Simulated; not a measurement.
**LaTe (Pm-3m): cell relaxations under several functionals from a Python script**

Wanted for LaTe (Pm-3m): cell relaxations under several functionals.

Program: an electronic-structure code, driven from Python. The levels of theory stand in the script. These are calculated values, not measurements.

## 1. Starting point

The structure is cubic, space group Pm-3m (No. 221). The conventional cell has a = 3.936 Å, b = 3.936 Å, c = 3.936 Å, α = 90.00°, β = 90.00°, γ = 90.00°. La (site symmetry m-3m) has 8 Te at 3.41 Å as nearest neighbours. Te (site symmetry m-3m) is surrounded by 8 La at 3.41 Å.

late.cif, read by the script:

```cif
data_LaTe
_cell_length_a 3.936092
_cell_length_b 3.936092
_cell_length_c 3.936092
_cell_angle_alpha 90.00000
_cell_angle_beta 90.00000
_cell_angle_gamma 90.00000
_symmetry_space_group_name_H-M 'P 1'
_symmetry_Int_Tables_number 1
loop_
_symmetry_equiv_pos_as_xyz
'x, y, z'
loop_
_atom_site_label
_atom_site_type_symbol
_atom_site_fract_x
_atom_site_fract_y
_atom_site_fract_z
La1 La    0.000000    0.000000    0.000000
Te2 Te    0.500000    0.500000    0.500000
```

## 2. The code

The input, run_lattice.py:

```python
'''Relaxed cell of LaTe under several functionals.'''

import dft as az
from ase.io import read
import numpy as np

def edges_and_angles(cell):
    cell = np.asarray(cell)
    a, b, c = np.linalg.norm(cell, axis=1)
    cosines = cell[1] @ cell[2] / (b * c), cell[0] @ cell[2] / (a * c), cell[0] @ cell[1] / (a * b)
    return (a, b, c, *np.degrees(np.arccos(cosines)))


def main() -> None:
    atoms = read('late.cif')
    xtal = az.Crystal.from_ase(atoms)

    setup = (
        xtal.calculation()
        .basis(41 * az.Ry)
        .kpoints(spacing=0.29)
        .occupations('fermi_dirac', width=0.1)
        .relax(cell=True, force_tolerance=0.05)
    )

    levels = [('pbesol', 'd3bj'), ('lda', 'none'), ('pbesol', 'none')]
    print('level            a       b       c    alpha   beta  gamma  V/atom  steps')
    for name, dispersion in levels:
        seen = []
        run = setup.functional(name, dispersion=dispersion).session().plan()
        outcome = run.execute(on_event=lambda e: seen.append(e) if e['event'] == 'relax_step' else None)
        cell = outcome.lattice.cell_ang
        label = name if dispersion == 'none' else f'{name}+{dispersion}'
        print('{:13s} {:7.4f} {:7.4f} {:7.4f} {:6.2f} {:6.2f} {:6.2f}'.format(label, *edges_and_angles(cell)), f'{abs(np.linalg.det(cell)) / len(outcome.lattice.sites):7.3f} {len(seen):5d}')


if __name__ == '__main__':
    main()
```

## 3. What the engine is handed

The engine receives this input (first run):

```yaml
crystal:
  lattice:
    - [3.936092, 0.0, 0.0]
    - [0.0, 3.936092, 0.0]
    - [0.0, 0.0, 3.936092]
  atoms:
    - { symbol: La, position: [0.0, 0.0, 0.0] }
    - { symbol: Te, position: [0.5, 0.5, 0.5] }
basis:
  ecutwfc: 557.833418042754
kpoints:
  mp_grid:
    kspacing: 0.29
hamiltonian:
  xc: pbesol
  dispersion: d3bj
scf:
  occupations:
    method: fermi_dirac
    width: 0.1
relax:
  f_tol: 0.05
  cell: {}
```

## 4. The run

Started as:

```console
python run_lattice.py
```

The log of the run:

```text
level            a       b       c    alpha   beta  gamma  V/atom  steps
pbesol+d3bj    3.8123  3.8123  3.8123  90.00  90.00  90.00  27.704     5
lda            3.8454  3.8454  3.8454  90.00  90.00  90.00  28.432     5
pbesol         3.8757  3.8757  3.8757  90.00  90.00  90.00  29.108     5
```

Run time: 27 s. Hardware: 1 thread of Intel Xeon Platinum 8488C (Sapphire Rapids), shared host; peak memory 0.56 GiB.

## 5. Inputs of later runs

The engine's inputs for the other runs:

Run 2, against run 1:

```diff
@@ -15,2 +15,2 @@
-  xc: pbesol
-  dispersion: d3bj
+  xc: lda
+  dispersion: none
```

Run 3, against run 1:

```diff
@@ -16 +16 @@
-  dispersion: d3bj
+  dispersion: none
```

Lines on the test bed's own set-up are left out of the output.

## 6. What each run gave

From the records of these 3 runs:

```tsv
run	functional	dispersion	energy (eV/atom)	final volume (Å³/atom)	pressure (GPa)	SCF cycles in all	CPU time (s)
1	pbesol	d3bj	-6533.4891	27.70	-0.04	27	9
2	lda	none	-6453.2086	28.43	-0.01	27	8.9
3	pbesol	none	-6532.9136	29.11	0.00	26	7.3
```

Energies are free energies F = E - TS of the smeared occupations. Totals hang on method, basis and potentials, so only like runs compare.

## 7. The relaxation of run 1, step by step

Step by step:

```csv
step,E - E(step 1) (eV/cell),largest force component (eV/Å),pressure (GPa),volume (Å³)
1,0.0000,0.0000,-5.69,60.98
2,-0.0816,0.0000,3.64,52.92
3,-0.1077,0.0000,-0.54,55.80
4,-0.1085,0.0000,-0.04,55.41
5,-0.1084,0.0000,-0.04,55.41
```

Step 1 is the start. Step 5 repeats the geometry before it on a plane-wave basis chosen anew for that cell, so its energy need not be comparable with the rows above.

|  | before | after | change |
| --- | --- | --- | --- |
| a (Å) | 3.936 | 3.812 | -3.1 % |
| b (Å) | 3.936 | 3.812 | -3.1 % |
| c (Å) | 3.936 | 3.812 | -3.1 % |
| volume (Å³/atom) | 30.49 | 27.70 | -9.1 % |
| shortest distance (Å) | 3.409 | 3.302 | -3.1 % |
| space group (0.01 Å) | Pm-3m | Pm-3m | same |

The run keeps the 48 symmetry operations of the start, so it could not have lowered the symmetry.

## 8. How the relaxation of run 3 went

Step by step:

| step | energy from step 1 (eV/cell) | largest force component (eV/Å) | pressure (GPa) | volume (Å³) |
| --- | --- | --- | --- | --- |
| 1 | 0.0000 | 0.0000 | -2.71 | 60.98 |
| 2 | -0.0195 | 0.0000 | 1.38 | 57.04 |
| 3 | -0.0244 | 0.0000 | -0.10 | 58.31 |
| 4 | -0.0245 | 0.0000 | 0.00 | 58.22 |
| 5 | -0.0244 | 0.0000 | 0.00 | 58.22 |

Step 1 is the start. Step 5 repeats the geometry before it on a plane-wave basis chosen anew for that cell, so its energy need not be comparable with the rows above.

|  | before | after | change |
| --- | --- | --- | --- |
| a (Å) | 3.936 | 3.876 | -1.5 % |
| b (Å) | 3.936 | 3.876 | -1.5 % |
| c (Å) | 3.936 | 3.876 | -1.5 % |
| volume (Å³/atom) | 30.49 | 29.11 | -4.5 % |
| shortest distance (Å) | 3.409 | 3.356 | -1.5 % |
| space group (0.01 Å) | Pm-3m | Pm-3m | same |

The run keeps the 48 symmetry operations of the start, so it could not have lowered the symmetry.

## 9. Outcome

```
      quantity                                          value
 runs compared                                              3
relaxed volume  27.70 (pbesol d3bj) to 29.11 Å³/atom (pbesol)
```

In words: From smallest to largest: PBEsol+D3BJ (27.70 Å³ an atom, -9.1 % against the start), LDA (28.43 Å³ an atom, -6.8 % against the start) and PBEsol (29.11 Å³ an atom, -4.5 % against the start). The spread is 5.1 % in volume. In run 1, over 3 moves the cell shrank by 9.1 % in volume, and the space group stayed Pm-3m. In run 3, over 3 moves the cell shrank by 4.5 % in volume, and the space group stayed Pm-3m. Caveats:
- Forces vanish by symmetry, so the ions can't move, and the end may be a saddle.
- For a metal this k-point mesh is coarse: on a finer one energies can move by several to tens of meV an atom and pressures by half a GPa or more, differences at one mesh by less.
- This cell is a computed structure, which may not be the phase found in nature.
